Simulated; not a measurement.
# ZnCd₃S₄: a line through a two-coordinate scan, part 2 of 2

One line of a two-coordinate grid on ZnCd₃S₄ (P-43m, No. 215; 8 atoms in the cell): equal normal strain along x, y and z is varied, at equal engineering shear yz, xz and xy = 4.00 %.

DFT PBE, scalar-relativistic, plane waves, PAW. Earlier steps stand in the parts before.

## 6. Grid point (4.00 %, 1 %)

Contents of input.yaml:

```yaml
crystal:
  lattice:
    - [5.8609759776, 0.1160589302, 0.1160589302]
    - [0.1160589302, 5.8609759776, 0.1160589302]
    - [0.1160589302, 0.1160589302, 5.8609759776]
  atoms:
    - { symbol: Zn, position: [0.0, 0.0, 0.0] }
    - { symbol: Cd, position: [0.0, 0.5, 0.5] }
    - { symbol: Cd, position: [0.5, 0.5, 0.0] }
    - { symbol: Cd, position: [0.5, 0.0, 0.5] }
    - { symbol: S, position: [0.7631196626, 0.7631196626, 0.2368803374] }
    - { symbol: S, position: [0.7631196626, 0.2368803374, 0.7631196626] }
    - { symbol: S, position: [0.2368803374, 0.7631196626, 0.7631196626] }
    - { symbol: S, position: [0.2368803374, 0.2368803374, 0.2368803374] }
basis:
  ecutwfc: 520.0
kpoints:
  mp_grid: { grid: [6, 6, 6] }
hamiltonian:
  xc: pbe
scf:
  occupations: { method: gaussian, width: 0.05 }
output:
  forces: true
  stress: true
  eigenvalues: true
  write_density: true
  write_potential: true
  elf: true
  volumetric_format: npy
```

The run is started by

```bash
$ dft run input.yaml --threads 2 --pin off --max-ram 4096MiB --backend cpu --events-out ev --progress --plain --runs-dir out
```

The log of the run (excerpt; [...] marks lines left out):

```text
Warning: RAYON_NUM_THREADS=2 ignored (pool sized by the plan → 2); use --threads N
[...]
Pseudopotentials: kind: paw
Pseudopotential: Zn, paw, valence charge 12, recommended cutoff 420 eV (normal), Zn.paw
Pseudopotential: Cd, paw, valence charge 20, recommended cutoff 420 eV (normal), Cd.paw
Pseudopotential: S, paw, valence charge 6, recommended cutoff 420 eV (normal), S.paw
Functional definition: PBE
[...]
Crystal: 8 atoms, lattice volume = 201.097 Å³
Basis set: ecut = 520 eV, 5383 PW (Γ), exchange–correlation on 90×90×90 points (8 copies of the dense FFT grid, shifted against one another)
Bands: 58, of which v1, the nominal top of the filled ones, is band 48 counted from 1 (47 counted from 0)
Symmetry: 6 space group operations
Space group: R3m (ITA 160), of the structure as read, at distance tolerance 5.9e-5 Å
k-points: 32 of 216 (time reversal used)
[...]
SCF iter   8: F=-31696.000991 eV  HF=-31696.000991 eV  |F-HF|=1.62e-8  |Δ(HF+E_count)|=   8.26e-8  Δρ=2.58e-6  dr2=1.20e-8  ethr=1.04e-10  ⟨swp⟩=12.9  Hψ=12586  notcnv=0
[...]
SCF converged after 8 iterations
Free energy (F): -31696.000991 eV
[...]
E sigma→0 (E₀):  -31696.000991 eV
Fermi energy:    6.379828 eV
[...]
--- Forces (eV/Å), atoms counted from 1 ---
  atom   1  Zn     0.09130128     0.09130128     0.09130128
  atom   2  Cd     0.12833679     0.13489476     0.13489476
  atom   3  Cd     0.13489476     0.13489476     0.12833679
  atom   4  Cd     0.13489476     0.12833679     0.13489476
  atom   5  S     -0.12852358    -0.12852358    -0.11173287
  atom   6  S     -0.12852358    -0.11173287    -0.12852358
  atom   7  S     -0.11173287    -0.12852358    -0.12852358
  atom   8  S     -0.12064632    -0.12064632    -0.12064632
[...]
--- Stress (GPa, compression-positive) ---
       -1.232924      -1.558302      -1.558302
       -1.558302      -1.232924      -1.558302
       -1.558302      -1.558302      -1.232924
  P = ⅓ Tr σ = -1.2329 GPa (-12.329 kbar)
--- Band table (eV; the first three rows and the last of 32) ---
[...]
```

Run time: 54 s. Hardware: 2 threads of Arm Neoverse N1, shared host; peak memory 0.71 GiB.

The maps below are laid out on this run's own conventional cell (a, b, c = 8.125, 8.125, 10.554 Å).

Density in a lattice plane of the grid's cell (edges 8.12 and 10.55 Å, at 0.000 of the third edge), which holds Zn and Cd and S.

Ten even steps from ' ' (0.01 e/Å³) to '@' (46.03 e/Å³):
```
                  ..                
                                    
                                    
                                    
                                    
                                    
                                    
                                    
                                    
                                    
                                    
                                    
                                    
                                    
                                    
                                    
                                    
                                    
                  ..                
@@..            ::++::            ..
```
Columns run along the first of these edges and rows up along the second, over one cell in 18 and 20 even steps from the bottom left corner. Atoms in the plane (fractional): Zn at (0.00, 0.00), Cd at (0.50, 0.00), S at (0.51, 0.25), S at (0.00, 0.24).

ELF in the same plane.

Values, 12 rows by 10 columns:
```
0.18 0.22 0.72 0.68 0.16 0.35 0.16 0.68 0.72 0.22
0.04 0.11 0.44 0.38 0.08 0.06 0.08 0.38 0.44 0.11
0.01 0.04 0.10 0.10 0.04 0.01 0.04 0.10 0.10 0.04
0.01 0.10 0.16 0.17 0.12 0.01 0.12 0.17 0.16 0.10
0.01 0.12 0.45 0.54 0.18 0.01 0.18 0.54 0.45 0.12
0.00 0.04 0.30 0.35 0.06 0.01 0.06 0.35 0.30 0.04
0.10 0.06 0.11 0.11 0.09 0.18 0.09 0.11 0.11 0.06
0.75 0.58 0.16 0.16 0.72 0.81 0.72 0.16 0.16 0.58
0.02 0.86 0.20 0.20 0.86 0.00 0.86 0.20 0.20 0.86
0.89 0.78 0.13 0.09 0.71 0.88 0.71 0.09 0.13 0.78
0.16 0.15 0.05 0.06 0.16 0.29 0.16 0.06 0.05 0.15
0.00 0.16 0.49 0.36 0.36 0.92 0.36 0.36 0.49 0.16
```
Columns run along the first of these edges and rows up along the second, over one cell in 10 and 12 even steps from the bottom left corner. Atoms in the plane (fractional): Zn at (0.00, 0.00), Cd at (0.50, 0.00), S at (0.51, 0.25), S at (0.00, 0.24).

Both are smooth fields of the valence electrons: close to the nuclei they are not physical.

Maxima of ELF outside the ion cores: 0.89 in the shell around S, 0.8 Å from S; 0.89 on the S–Zn line, 0.8 Å from S; 0.88 on the S–Cd line, 0.9 Å from S.

Energy on the map's scale: 18.3 meV/atom.

## 7. The run at (4.00 %, 2 %)

Edit input.yaml of step 6 so:

```diff
@@ -2,5 +2,5 @@
   lattice:
-    - [5.8609759776, 0.1160589302, 0.1160589302]
-    - [0.1160589302, 5.8609759776, 0.1160589302]
-    - [0.1160589302, 0.1160589302, 5.8609759776]
+    - [5.9190054428, 0.1160589302, 0.1160589302]
+    - [0.1160589302, 5.9190054428, 0.1160589302]
+    - [0.1160589302, 0.1160589302, 5.9190054428]
   atoms:
@@ -26,5 +26 @@
   eigenvalues: true
-  write_density: true
-  write_potential: true
-  elf: true
-  volumetric_format: npy
```

The run is started by

```bash
$ dft run input.yaml --threads 2 --pin off --max-ram 4096MiB --backend cpu --events-out ev --progress --plain --runs-dir out
```

The log of the run (excerpt; [...] marks lines left out):

```text
[...]
SCF converged after 7 iterations
Free energy (F): -31695.929436 eV
[...]
E sigma→0 (E₀):  -31695.929436 eV
Fermi energy:    5.970463 eV
[...]
--- Forces (eV/Å), atoms counted from 1 ---
  atom   1  Zn     0.06067642     0.06067642     0.06067642
  atom   2  Cd     0.09527007     0.10067771     0.10067771
  atom   3  Cd     0.10067771     0.10067771     0.09527007
  atom   4  Cd     0.10067771     0.09527007     0.10067771
  atom   5  S     -0.10272165    -0.10272165    -0.07252973
  atom   6  S     -0.10272165    -0.07252973    -0.10272165
  atom   7  S     -0.07252973    -0.10272165    -0.10272165
  atom   8  S     -0.07934184    -0.07934184    -0.07934184
[...]
--- Stress (GPa, compression-positive) ---
       -2.637894      -1.365140      -1.365140
       -1.365140      -2.637894      -1.365140
       -1.365140      -1.365140      -2.637894
  P = ⅓ Tr σ = -2.6379 GPa (-26.379 kbar)
--- Band table (eV; the first three rows and the last of 32) ---
[...]
```

Run time: 40 s. Hardware: 2 threads of Arm Neoverse N1, shared host; peak memory 0.72 GiB.

Energy on the map's scale: 27.2 meV/atom.

## 8. Point (4.00 %, 3 %)

Edit input.yaml of step 7 so:

```diff
@@ -2,5 +2,5 @@
   lattice:
-    - [5.9190054428, 0.1160589302, 0.1160589302]
-    - [0.1160589302, 5.9190054428, 0.1160589302]
-    - [0.1160589302, 0.1160589302, 5.9190054428]
+    - [5.9770349079, 0.1160589302, 0.1160589302]
+    - [0.1160589302, 5.9770349079, 0.1160589302]
+    - [0.1160589302, 0.1160589302, 5.9770349079]
   atoms:
```

The run is started by

```bash
$ dft run input.yaml --threads 2 --pin off --max-ram 4096MiB --backend cpu --events-out ev --progress --plain --runs-dir out
```

The log of the run (excerpt; [...] marks lines left out):

```text
[...]
SCF converged after 7 iterations
Free energy (F): -31695.806131 eV
[...]
E sigma→0 (E₀):  -31695.806131 eV
Fermi energy:    5.578237 eV
[...]
--- Forces (eV/Å), atoms counted from 1 ---
  atom   1  Zn     0.03312299     0.03312299     0.03312299
  atom   2  Cd     0.06555804     0.06986037     0.06986037
  atom   3  Cd     0.06986037     0.06986037     0.06555804
  atom   4  Cd     0.06986037     0.06555804     0.06986037
  atom   5  S     -0.07930258    -0.07930258    -0.03748200
  atom   6  S     -0.07930258    -0.03748200    -0.07930258
  atom   7  S     -0.03748200    -0.07930258    -0.07930258
  atom   8  S     -0.04232664    -0.04232664    -0.04232664
[...]
--- Stress (GPa, compression-positive) ---
       -3.842473      -1.192271      -1.192271
       -1.192271      -3.842473      -1.192271
       -1.192271      -1.192271      -3.842473
  P = ⅓ Tr σ = -3.8425 GPa (-38.425 kbar)
--- Band table (eV; the first three rows and the last of 32) ---
[...]
```

Run time: 41 s. Hardware: 2 threads of Arm Neoverse N1, shared host; peak memory 0.73 GiB.

That is 42.6 meV/atom from the zero.

## 9. The line in numbers

This closing draws on all 2 parts.

| equal normal strain along x, y and z (%) | step | energy (meV/atom) | slope (meV/atom per %) | pressure (GPa) | band gap on the k-mesh (eV) | largest force on an atom (eV/Å) |
| --- | --- | --- | --- | --- | --- | --- |
| −3 | – | 63.2 | −30.4 | 7.0 | 1.34 | 0.59 |
| −2 | 3 | 38.1 | −20.0 | 4.5 | 1.28 | 0.48 |
| −1 | 4 | 22.8 | −10.6 | 2.3 | 1.21 | 0.38 |
| 0 | 5 | 16.5 | −2.1 | 0.4 | 1.14 | 0.29 |
| 1 | 6 | 18.3 | 5.5 | −1.2 | 1.07 | 0.23 |
| 2 | 7 | 27.2 | 12.3 | −2.6 | 1.00 | 0.17 |
| 3 | 8 | 42.6 | 18.4 | −3.8 | 0.93 | 0.12 |

Energies count from the relaxed crystal. Rows without a step come from runs not printed here or follow by symmetry. Slopes come from the forces (and the stress, where the cell changes), not from differences of energies.

In words: Along the line the energy is lowest at 0 %, 16.5 meV/atom from the zero. Energies and slopes round the minimum, fitted together, put the minimum at 0.3 %, with a curvature of about 7.8 meV/atom per %². Divided by the reference volume, that is a stiffness of about 510 GPa for this pattern of strain, with the ions clamped. The highest point computed, at −3 %, lies 46.6 meV/atom above the lowest. This is one cut through a surface in two coordinates; the map's lowest point lies off it.

These are semilocal Kohn-Sham gaps, which aren't the measured quantity. Such gaps usually fall short of the measured ones.
